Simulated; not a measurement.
**CH₄Cl₂SSi: single points with varied inputs**

How do the results and run time of CH₄Cl₂SSi respond when the settings are drawn wide?

Method: the settings change from run to run; program: unnamed code, Gaussian basis.

## 1. The molecule

An earlier PBE0-D4 in a triple-zeta def2 set relaxation fixed the geometry.

SMILES `CS[SiH](Cl)Cl`, 9 atoms, charge 0, spin multiplicity 1.

Atoms are counted from 1 here; the program's logs count them from 0.

Bond lengths: C1–S2 1.817 Å, C1–H6 1.089 Å, C1–H7 1.089 Å, C1–H8 1.089 Å, S2–Si3 2.099 Å, Si3–Cl4 2.048 Å, Si3–Cl5 2.048 Å, Si3–H9 1.473 Å. Angles: S2–C1–H6 110.7°, S2–C1–H7 110.7°, S2–C1–H8 106.2°, H6–C1–H7 110.4°, H6–C1–H8 109.3°, H7–C1–H8 109.3°, C1–S2–Si3 100.1°, S2–Si3–Cl4 111.8°, S2–Si3–Cl5 111.8°, S2–Si3–H9 108.1°, Cl4–Si3–Cl5 106.5°, Cl4–Si3–H9 109.3°, Cl5–Si3–H9 109.3°.

## 2. r2SCANh/cc-pVTZ-DK

Set apart from the defaults: D4 dispersion.

The input, in.yaml:

```yaml
crystal:
  periodic: [false, false, false]
  atoms:
    - {symbol: C, position_ang: [-1.112098, 0.037907, 1.049268]}
    - {symbol: S, position_ang: [0.321690, 1.111880, 0.744887]}
    - {symbol: Si, position_ang: [1.166613, 0.139378, -0.912069]}
    - {symbol: Cl, position_ang: [1.679828, -1.795177, -0.477760]}
    - {symbol: Cl, position_ang: [-0.136476, 0.055039, -2.489822]}
    - {symbol: H, position_ang: [-1.781410, 0.036020, 0.190324]}
    - {symbol: H, position_ang: [-0.791430, -0.976031, 1.283572]}
    - {symbol: H, position_ang: [-1.630279, 0.459782, 1.909202]}
    - {symbol: H, position_ang: [2.372161, 0.884803, -1.314702]}
basis:
  gaussian: {orbitals: cc-pVTZ-DK}
hamiltonian: {xc: {name: r2SCANh}, dispersion: d4}
output: {forces: true}
```

Command:

```bash
> dft run in.yaml --threads 2 --pin off --events-out ev --progress --plain --max-ram 32768MiB --backend cpu
```

The log of the run:

```text
Functional definition: r2SCANh
  name "r2SCANh"
  cite "Bursch, Neugebauer, Ehlert & Grimme, J. Chem. Phys. 156, 134105 (2022) doi:10.1063/5.0086040"
  cite "Furness, Kaplan, Ning, Perdew & Sun, J. Phys. Chem. Lett. 11, 8208 (2020) doi:10.1021/acs.jpclett.0c02405"
  cite "Furness, Kaplan, Ning, Perdew & Sun, J. Phys. Chem. Lett. 11, 9248 (2020) doi:10.1021/acs.jpclett.0c03077"
  parent r2scan
  parameter a = 0.1
  parameter k0 = 0.174
  parameter k1 = 0.065
  parameter a1 = 4.9479
  exchange = (1 - a)*r2scan_x(k0 = k0, k1 = k1, a1 = a1) + a*exact_x
  correlation = r2scan_c
1500 factors; their error is unknown
mean field evaluation 1: about -44982.0357 eV, gradient 4.3e1 eV
mean field evaluation 2: about -44979.2503 eV, gradient 5.1e1 eV
mean field evaluation 4: about -44986.1718 eV, gradient 1.7e0 eV
mean field evaluation 8: about -44986.1789 eV, gradient 4.8e-2 eV
mean field evaluation 16: about -44986.2158 eV, gradient 4.7e-5 eV
mean field -44986.21581783 eV, -1653.2129385531 hartree, gradient 4.7e-5 eV, S^2 0.000000; 0 other end points of the search recorded, 0 dependent functions left out
the calculation of the forces begins
reference -44986.21582799 eV, -1653.2129389265 hartree; 37, 37 occupied and 185, 185 virtual orbitals, 1500 factors
Total energy: -44986.29586309 eV, -1653.2158801621 hartree
Relativity: scalar
Atom 0 at    -1.112098     0.037907     1.049268 Å, force    -0.240236    -0.167518     0.062683 eV/Å
Atom 1 at     0.321690     1.111880     0.744887 Å, force     0.103808     0.178144     0.070497 eV/Å
Atom 2 at     1.166613     0.139378    -0.912069 Å, force     0.140350     0.125679    -0.011069 eV/Å
Atom 3 at     1.679828    -1.795177    -0.477760 Å, force     0.042301    -0.164179     0.034243 eV/Å
Atom 4 at    -0.136476     0.055039    -2.489822 Å, force    -0.109263    -0.009583    -0.133799 eV/Å
Atom 5 at    -1.781410     0.036020     0.190324 Å, force     0.058413     0.002030     0.074691 eV/Å
Atom 6 at    -0.791430    -0.976031     1.283572 Å, force    -0.026418     0.089128    -0.019077 eV/Å
Atom 7 at    -1.630279     0.459782     1.909202 Å, force     0.050194    -0.040914    -0.083659 eV/Å
Atom 8 at     2.372161     0.884803    -1.314702 Å, force    -0.019150    -0.012788     0.005491 eV/Å
Dipole moment:    -0.197873     0.016859     0.193678 e Å
```

Wall time 19 s (2 threads, shared host); peak memory 0.8 GiB.

Largest force 0.300 eV/Å, dipole 1.33 D.

## 3. wB97X-V/6-31++G**

Set apart from the defaults: the search for lower states set to light.

Edit in.yaml of step 2 so:

```diff
@@ -13,4 +13,4 @@
 basis:
-  gaussian: {orbitals: cc-pVTZ-DK}
-hamiltonian: {xc: {name: r2SCANh}, dispersion: d4}
-output: {forces: true}
+  gaussian: {orbitals: "6-31++G**"}
+hamiltonian: {xc: {name: wB97X-V}}
+scf: {lower_state_search: light}
```

The command is unchanged.

The log of the run:

```text
Functional definition: wB97X-V
  name "wB97X-V"
  cite "Mardirossian & Head-Gordon, Phys. Chem. Chem. Phys. 16, 9904 (2014) doi:10.1039/C3CP54374A"
  cite "Becke, J. Chem. Phys. 107, 8554 (1997) doi:10.1063/1.475007"
  cite "Vydrov & Van Voorhis, J. Chem. Phys. 133, 244103 (2010) doi:10.1063/1.3521275"
  parameter omega = 0.3/bohr
  parameter cx = 0.167
  parameter cx1 = 0.603
  parameter cx2 = 1.194
  parameter css0 = 0.556
  parameter css1 = -0.257
  parameter cos0 = 1.219
  parameter cos1 = -1.850
  parameter b = 6.0
  parameter c = 0.01
  exchange = spin_sum(e_x_unif_sr(omega)*poly(b97_u_x, 1 - cx, cx1, cx2)) + cx*exact_x_sr(omega) + exact_x_lr(omega)
  correlation = spin_sum(e_c_pw_same_spin*poly(b97_u_same, css0, css1))
      + integral(e_c_pw_opposite_spin*poly(b97_u_opposite, cos0, cos1)) + vv10(b, c)
1167 factors; integrals over basis functions are off by at most 9.6e-4 eV
331 factors; integrals over basis functions are off by at most 1.9e-5 eV
mean field evaluation 1: about -44853.1067 eV, gradient 3.0e1 eV
mean field evaluation 2: about -44854.3063 eV, gradient 2.1e1 eV
mean field evaluation 4: about -44855.3922 eV, gradient 5.2e-1 eV
mean field evaluation 8: about -44855.5087 eV, gradient 7.0e-2 eV
mean field evaluation 16: about -44855.5087 eV, gradient 1.9e-5 eV
mean field -44855.50872206 eV, -1648.4095413800 hartree, gradient 1.9e-5 eV, S^2 0.000000; 0 other end points of the search recorded, 0 dependent functions left out
reference -44855.50871797 eV, -1648.4095412297 hartree; 37, 37 occupied and 98, 98 virtual orbitals, 1167 factors
Total energy: -44855.50871797 eV, -1648.4095412297 hartree
```

Wall time 14 s (2 threads, shared host).

## 4. CCSD(T)/6-31++G**

Set apart from the defaults: the search for lower states set to off.

Edit in.yaml of step 3 so:

```diff
@@ -14,3 +14,4 @@
   gaussian: {orbitals: "6-31++G**"}
-hamiltonian: {xc: {name: wB97X-V}}
-scf: {lower_state_search: light}
+hamiltonian: {xc: {name: HF}}
+correlation: {method: ccsd_t}
+scf: {lower_state_search: off}
```

Launched as before.

The log of the run:

```text
Functional definition: HF
  name "HF"
  cite "Fock, Z. Phys. 61, 126 (1930) doi:10.1007/BF01340294"
  parent pbe
  exchange = exact_x
  correlation = 0
these checks for a lower state are left out or cut short: stability, starts, cluster_reference, orbital_swaps, neighbouring_geometries, increment
1167 factors; integrals over basis functions are off by at most 9.6e-4 eV
mean field evaluation 1: about -44780.3504 eV, gradient 2.5e1 eV
mean field evaluation 2: about -44780.4470 eV, gradient 2.5e1 eV
mean field evaluation 4: about -44782.4666 eV, gradient 2.8e0 eV
mean field evaluation 8: about -44782.5011 eV, gradient 1.1e-1 eV
mean field -44782.50114626 eV, -1645.7265624554 hartree, gradient 3.6e-6 eV, S^2 0.000000; 0 other end points of the search recorded, 0 dependent functions left out
21 core orbitals not correlated: weight in the atoms' cores, before any rotation towards them, 1.000 or more for the frozen orbitals, at most 0.000 for the correlated occupied ones
reference -44782.50114626 eV, -1645.7265624554 hartree; 16, 16 occupied and 98, 98 virtual orbitals, 1167 factors
second order -16.90125021 eV of doubles, -0.00000000 eV of singles
cycle   1  -18.02772773 eV  change    -1.1e0 eV  update   8.8e-2
cycle   2  -18.45587540 eV  change   -4.3e-1 eV  update   2.5e-2
cycle   3  -18.52426178 eV  change   -6.8e-2 eV  update   1.0e-2
cycle   4  -18.52141948 eV  change    2.8e-3 eV  update   2.4e-3
cycle   5  -18.52065650 eV  change    7.6e-4 eV  update   8.2e-4
cycle   6  -18.52050927 eV  change    1.5e-4 eV  update   2.7e-4
cycle   7  -18.52050518 eV  change    4.1e-6 eV  update   9.0e-5
cycle   8  -18.52052160 eV  change   -1.6e-5 eV  update   3.0e-5
perturbative correction -0.54528626 eV, -0.0200389003 hartree
Total energy: -44801.56695411 eV, -1646.4272179708 hartree
Checks for a lower state left out: stability, starts, cluster_reference, orbital_swaps, neighbouring_geometries, increment
```

Wall time 21 s (2 threads, shared host); peak memory 0.77 GiB.

T1 0.010.

## 5. BHLYP/STO-3G

Set apart from the defaults: D4 dispersion, the search for lower states set to off.

Edit in.yaml of step 4 so:

```diff
@@ -13,5 +13,5 @@
 basis:
-  gaussian: {orbitals: "6-31++G**"}
-hamiltonian: {xc: {name: HF}}
-correlation: {method: ccsd_t}
+  gaussian: {orbitals: STO-3G}
+hamiltonian: {xc: {name: BHLYP}, dispersion: d4}
 scf: {lower_state_search: off}
+output: {forces: true}
```

The command is unchanged.

The log of the run:

```text
Functional definition: BHLYP
  name "BHLYP"
  cite "Becke, J. Chem. Phys. 98, 1372 (1993) doi:10.1063/1.464304"
  cite "Becke, Phys. Rev. A 38, 3098 (1988) doi:10.1103/PhysRevA.38.3098"
  cite "Lee, Yang & Parr, Phys. Rev. B 37, 785 (1988) doi:10.1103/PhysRevB.37.785"
  parameter a = 0.5
  exchange = (1 - a)*b88_x + a*exact_x
  correlation = lyp_c
these checks for a lower state are left out or cut short: stability, starts, cluster_reference, orbital_swaps, neighbouring_geometries, increment
517 factors; integrals over basis functions are off by at most 2.1e-5 eV
mean field evaluation 1: about -44364.9509 eV, gradient 2.6e1 eV
mean field evaluation 2: about -44367.0395 eV, gradient 1.6e1 eV
mean field evaluation 4: about -44368.0288 eV, gradient 2.7e-1 eV
mean field evaluation 8: about -44368.0557 eV, gradient 7.9e-4 eV
mean field -44368.05567771 eV, -1630.4959724077 hartree, gradient 1.6e-6 eV, S^2 0.000000; 0 other end points of the search recorded, 0 dependent functions left out
the calculation of the forces begins
reference -44368.05581609 eV, -1630.4959774929 hartree; 37, 37 occupied and 8, 8 virtual orbitals, 517 factors
Total energy: -44368.48331027 eV, -1630.5116876141 hartree
Atom 0 at    -1.112098     0.037907     1.049268 Å, force     0.470659     0.397146    -0.056822 eV/Å
Atom 1 at     0.321690     1.111880     0.744887 Å, force     0.016196     0.120511     0.097126 eV/Å
Atom 2 at     1.166613     0.139378    -0.912069 Å, force     1.138218     1.709446     0.544240 eV/Å
Atom 3 at     1.679828    -1.795177    -0.477760 Å, force     0.353233    -1.140909     0.242534 eV/Å
Atom 4 at    -0.136476     0.055039    -2.489822 Å, force    -0.739521    -0.027384    -0.968693 eV/Å
Atom 5 at    -1.781410     0.036020     0.190324 Å, force    -0.187654    -0.154897    -0.035820 eV/Å
Atom 6 at    -0.791430    -0.976031     1.283572 Å, force    -0.144934    -0.197287     0.010779 eV/Å
Atom 7 at    -1.630279     0.459782     1.909202 Å, force    -0.153393    -0.120767     0.026028 eV/Å
Atom 8 at     2.372161     0.884803    -1.314702 Å, force    -0.752804    -0.585860     0.140627 eV/Å
Dipole moment:     0.013657     0.372087     0.329520 e Å
Checks for a lower state left out: stability, starts, cluster_reference, orbital_swaps, neighbouring_geometries, increment
```

Run time: 1.2 s. Hardware: 2 threads, shared host.

Largest force 2.125 eV/Å, dipole 2.39 D.

## 6. PBE-QIDH/cc-pVDZ

This run has coordinates scaled by 1.05.

The input, in.yaml:

```yaml
crystal:
  periodic: [false, false, false]
  atoms:
    - {symbol: C, position_ang: [-1.167702, 0.039802, 1.101731]}
    - {symbol: S, position_ang: [0.337774, 1.167474, 0.782131]}
    - {symbol: Si, position_ang: [1.224944, 0.146346, -0.957672]}
    - {symbol: Cl, position_ang: [1.763820, -1.884936, -0.501648]}
    - {symbol: Cl, position_ang: [-0.143300, 0.057791, -2.614313]}
    - {symbol: H, position_ang: [-1.870480, 0.037821, 0.199840]}
    - {symbol: H, position_ang: [-0.831001, -1.024833, 1.347750]}
    - {symbol: H, position_ang: [-1.711793, 0.482771, 2.004662]}
    - {symbol: H, position_ang: [2.490769, 0.929043, -1.380437]}
basis:
  gaussian: {orbitals: cc-pVDZ}
hamiltonian: {xc: {name: PBE-QIDH}}
output: {forces: true}
```

The command is unchanged.

The log of the run:

```text
Functional definition: PBE-QIDH
  name "PBE-QIDH"
  cite "Brémond, Sancho-García, Pérez-Jiménez & Adamo, J. Chem. Phys. 141, 031101 (2014) doi:10.1063/1.4890314"
  cite "Perdew, Burke & Ernzerhof, Phys. Rev. Lett. 77, 3865 (1996) doi:10.1103/PhysRevLett.77.3865"
  parameter a = 3^(-1/3)
  parameter c = 1/3
  exchange = (1 - a)*pbe_x + a*exact_x
  correlation = (1 - c)*pbe_c + c*(mp2_os + mp2_ss)
1071 factors; integrals over basis functions are off by at most 1.1e-3 eV
mean field evaluation 1: about -44827.8361 eV, gradient 2.2e1 eV
mean field evaluation 2: about -44827.8926 eV, gradient 2.2e1 eV
mean field evaluation 4: about -44829.4084 eV, gradient 2.1e0 eV
mean field evaluation 8: about -44829.4261 eV, gradient 7.3e-2 eV
mean field evaluation 16: about -44829.4262 eV, gradient 5.2e-5 eV
mean field -44829.42618429 eV, -1647.4510257963 hartree, gradient 2.9e-6 eV, S^2 0.000000; 0 other end points of the search recorded, 0 dependent functions left out
21 core orbitals not correlated: weight in the atoms' cores, before any rotation towards them, 1.000 or more for the frozen orbitals, at most 0.000 for the correlated occupied ones
reference -44829.42619542 eV, -1647.4510262051 hartree; 16, 16 occupied and 69, 69 virtual orbitals, 1071 factors
second order -19.93428633 eV of doubles, -0.00000000 eV of singles
the calculation of the forces begins
Total energy: -44836.07095753 eV, -1647.6952167086 hartree
Atom 0 at    -1.167702     0.039802     1.101731 Å, force    -0.239026    -0.163993     0.065160 eV/Å
Atom 1 at     0.337774     1.167474     0.782131 Å, force    -0.609524    -1.526969    -0.855549 eV/Å
Atom 2 at     1.224944     0.146346    -0.957672 Å, force    -0.119403    -0.049174     0.062499 eV/Å
Atom 3 at     1.763820    -1.884936    -0.501648 Å, force    -0.404709     1.364627    -0.312155 eV/Å
Atom 4 at    -0.143300     0.057791    -2.614313 Å, force     0.906706     0.029024     1.140407 eV/Å
Atom 5 at    -1.870480     0.037821     0.199840 Å, force     1.015911     0.059658     1.162694 eV/Å
Atom 6 at    -0.831001    -1.024833     1.347750 Å, force    -0.355527     1.461942    -0.351800 eV/Å
Atom 7 at    -1.711793     0.482771     2.004662 Å, force     0.819081    -0.515970    -1.219854 eV/Å
Atom 8 at     2.490769     0.929043    -1.380437 Å, force    -1.013509    -0.659146     0.308596 eV/Å
Dipole moment:    -0.154097     0.096204     0.227121 e Å
```

Wall time 11 s (2 threads, shared host).

Largest force 1.853 eV/Å, dipole 1.40 D.

## 7. r2SCAN50/aug-pcseg-2

The input, in.yaml:

```yaml
crystal:
  periodic: [false, false, false]
  atoms:
    - {symbol: C, position_ang: [-1.112098, 0.037907, 1.049268]}
    - {symbol: S, position_ang: [0.321690, 1.111880, 0.744887]}
    - {symbol: Si, position_ang: [1.166613, 0.139378, -0.912069]}
    - {symbol: Cl, position_ang: [1.679828, -1.795177, -0.477760]}
    - {symbol: Cl, position_ang: [-0.136476, 0.055039, -2.489822]}
    - {symbol: H, position_ang: [-1.781410, 0.036020, 0.190324]}
    - {symbol: H, position_ang: [-0.791430, -0.976031, 1.283572]}
    - {symbol: H, position_ang: [-1.630279, 0.459782, 1.909202]}
    - {symbol: H, position_ang: [2.372161, 0.884803, -1.314702]}
basis:
  gaussian: {orbitals: aug-pcseg-2}
hamiltonian: {xc: {name: r2SCAN50}}
output: {forces: true}
```

Command:

```bash
> dft run in.yaml --threads 2 --pin off --events-out ev --progress --plain --max-ram 32768MiB --backend cuda --devices 0, --max-vram 18GiB
```

The log of the run:

```text
Functional definition: r2SCAN50
  name "r2SCAN50"
  cite "Bursch, Neugebauer, Ehlert & Grimme, J. Chem. Phys. 156, 134105 (2022) doi:10.1063/5.0086040"
  cite "Furness, Kaplan, Ning, Perdew & Sun, J. Phys. Chem. Lett. 11, 8208 (2020) doi:10.1021/acs.jpclett.0c02405"
  cite "Furness, Kaplan, Ning, Perdew & Sun, J. Phys. Chem. Lett. 11, 9248 (2020) doi:10.1021/acs.jpclett.0c03077"
  parent r2scan
  parameter a = 0.5
  parameter k0 = 0.174
  parameter k1 = 0.065
  parameter a1 = 4.9479
  exchange = (1 - a)*r2scan_x(k0 = k0, k1 = k1, a1 = a1) + a*exact_x
  correlation = r2scan_c
1958 factors; their error is unknown
mean field evaluation 1: about -44859.0146 eV, gradient 3.3e1 eV
mean field evaluation 2: about -44859.7282 eV, gradient 2.7e1 eV
mean field evaluation 4: about -44861.5450 eV, gradient 8.4e-1 eV
mean field evaluation 8: about -44862.0435 eV, gradient 4.3e-1 eV
mean field evaluation 16: about -44862.0437 eV, gradient 5.5e-5 eV
mean field -44862.04367470 eV, -1648.6496964598 hartree, gradient 5.5e-5 eV, S^2 0.000000; 0 other end points of the search recorded, 0 dependent functions left out
the calculation of the forces begins
reference -44862.04369207 eV, -1648.6496970983 hartree; 37, 37 occupied and 301, 301 virtual orbitals, 1958 factors
Total energy: -44862.04369207 eV, -1648.6496970983 hartree
Atom 0 at    -1.112098     0.037907     1.049268 Å, force    -0.109968    -0.066396     0.038301 eV/Å
Atom 1 at     0.321690     1.111880     0.744887 Å, force    -0.100673    -0.274018    -0.161286 eV/Å
Atom 2 at     1.166613     0.139378    -0.912069 Å, force     0.026603    -0.009460    -0.032584 eV/Å
Atom 3 at     1.679828    -1.795177    -0.477760 Å, force    -0.081593     0.277002    -0.060200 eV/Å
Atom 4 at    -0.136476     0.055039    -2.489822 Å, force     0.182121     0.008568     0.231799 eV/Å
Atom 5 at    -1.781410     0.036020     0.190324 Å, force     0.228796     0.010671     0.280325 eV/Å
Atom 6 at    -0.791430    -0.976031     1.283572 Å, force    -0.094138     0.341131    -0.076335 eV/Å
Atom 7 at    -1.630279     0.459782     1.909202 Å, force     0.174210    -0.139192    -0.286981 eV/Å
Atom 8 at     2.372161     0.884803    -1.314702 Å, force    -0.225359    -0.148306     0.066961 eV/Å
Dipole moment:    -0.191317     0.019761     0.190407 e Å
```

It took 11 s on 1 × H100 (card shared with other runs) with 2 threads, shared host; peak host memory 0.96 GiB.

Largest force 0.363 eV/Å, dipole 1.30 D.

## 8. r2SCAN50/6-31G

This run has atoms shaken by 0.15 Å, finite nuclei.

The input, in.yaml:

```yaml
crystal:
  periodic: [false, false, false]
  atoms:
    - {symbol: C, position_ang: [-1.350133, 0.109440, 1.303589]}
    - {symbol: S, position_ang: [0.243621, 1.384111, 0.541477]}
    - {symbol: Si, position_ang: [1.086414, 0.008730, -1.035099]}
    - {symbol: Cl, position_ang: [1.493676, -1.627013, -0.473472]}
    - {symbol: Cl, position_ang: [-0.077803, 0.099403, -2.460151]}
    - {symbol: H, position_ang: [-1.496817, 0.028306, 0.014022]}
    - {symbol: H, position_ang: [-1.014871, -1.281619, 1.291789]}
    - {symbol: H, position_ang: [-1.558927, 0.350055, 2.215016]}
    - {symbol: H, position_ang: [2.491088, 0.968172, -1.343760]}
basis:
  gaussian: {orbitals: 6-31G, nuclear_model: gaussian}
hamiltonian: {xc: {name: r2SCAN50}}
output: {forces: true}
```

Command:

```bash
> dft run in.yaml --threads 2 --pin off --events-out ev --progress --plain --max-ram 32768MiB --backend cpu
```

The log of the run:

```text
Functional definition: r2SCAN50
  name "r2SCAN50"
  cite "Bursch, Neugebauer, Ehlert & Grimme, J. Chem. Phys. 156, 134105 (2022) doi:10.1063/5.0086040"
  cite "Furness, Kaplan, Ning, Perdew & Sun, J. Phys. Chem. Lett. 11, 8208 (2020) doi:10.1021/acs.jpclett.0c02405"
  cite "Furness, Kaplan, Ning, Perdew & Sun, J. Phys. Chem. Lett. 11, 9248 (2020) doi:10.1021/acs.jpclett.0c03077"
  parent r2scan
  parameter a = 0.5
  parameter k0 = 0.174
  parameter k1 = 0.065
  parameter a1 = 4.9479
  exchange = (1 - a)*r2scan_x(k0 = k0, k1 = k1, a1 = a1) + a*exact_x
  correlation = r2scan_c
816 factors; integrals over basis functions are off by at most 2.8e-4 eV
mean field evaluation 1: about -44844.0831 eV, gradient 2.2e1 eV
mean field evaluation 2: about -44844.7587 eV, gradient 1.8e1 eV
mean field evaluation 4: about -44845.8258 eV, gradient 1.2e0 eV
mean field evaluation 8: about -44845.8229 eV, gradient 1.1e-2 eV
mean field -44845.82285379 eV, -1648.0535922863 hartree, gradient 7.0e-5 eV, S^2 0.000000; 0 other end points of the search recorded, 0 dependent functions left out
the calculation of the forces begins
reference -44845.82285922 eV, -1648.0535924858 hartree; 37, 37 occupied and 32, 32 virtual orbitals, 816 factors
Total energy: -44845.82285922 eV, -1648.0535924858 hartree
Atom 0 at    -1.350133     0.109440     1.303589 Å, force     5.715378    -6.771930   -12.405744 eV/Å
Atom 1 at     0.243621     1.384111     0.541477 Å, force    -0.426640    -1.568800     1.550999 eV/Å
Atom 2 at     1.086414     0.008730    -1.035099 Å, force     5.178725    14.325000     3.433379 eV/Å
Atom 3 at     1.493676    -1.627013    -0.473472 Å, force     3.054174   -12.269149     4.170499 eV/Å
Atom 4 at    -0.077803     0.099403    -2.460151 Å, force    -6.055456     0.172054    -7.782230 eV/Å
Atom 5 at    -1.496817     0.028306     0.014022 Å, force    -2.483052     0.917598     5.037941 eV/Å
Atom 6 at    -1.014871    -1.281619     1.291789 Å, force    -0.298455     4.629822     0.743260 eV/Å
Atom 7 at    -1.558927     0.350055     2.215016 Å, force    -2.502371     2.342711     4.987714 eV/Å
Atom 8 at     2.491088     0.968172    -1.343760 Å, force    -2.182301    -1.777307     0.264182 eV/Å
Dipole moment:    -0.125879    -0.418492     0.012855 e Å
```

Run time: 4.3 s. Hardware: 2 threads, shared host.

Largest force 15.615 eV/Å, dipole 2.10 D.

[end of part 1 of 2]

Hardware for the timed runs behind this: 2 threads (processor not recorded), plus one NVIDIA H100 GPU for one of the runs. Some GPUs were shared with other jobs. The program was a development build.
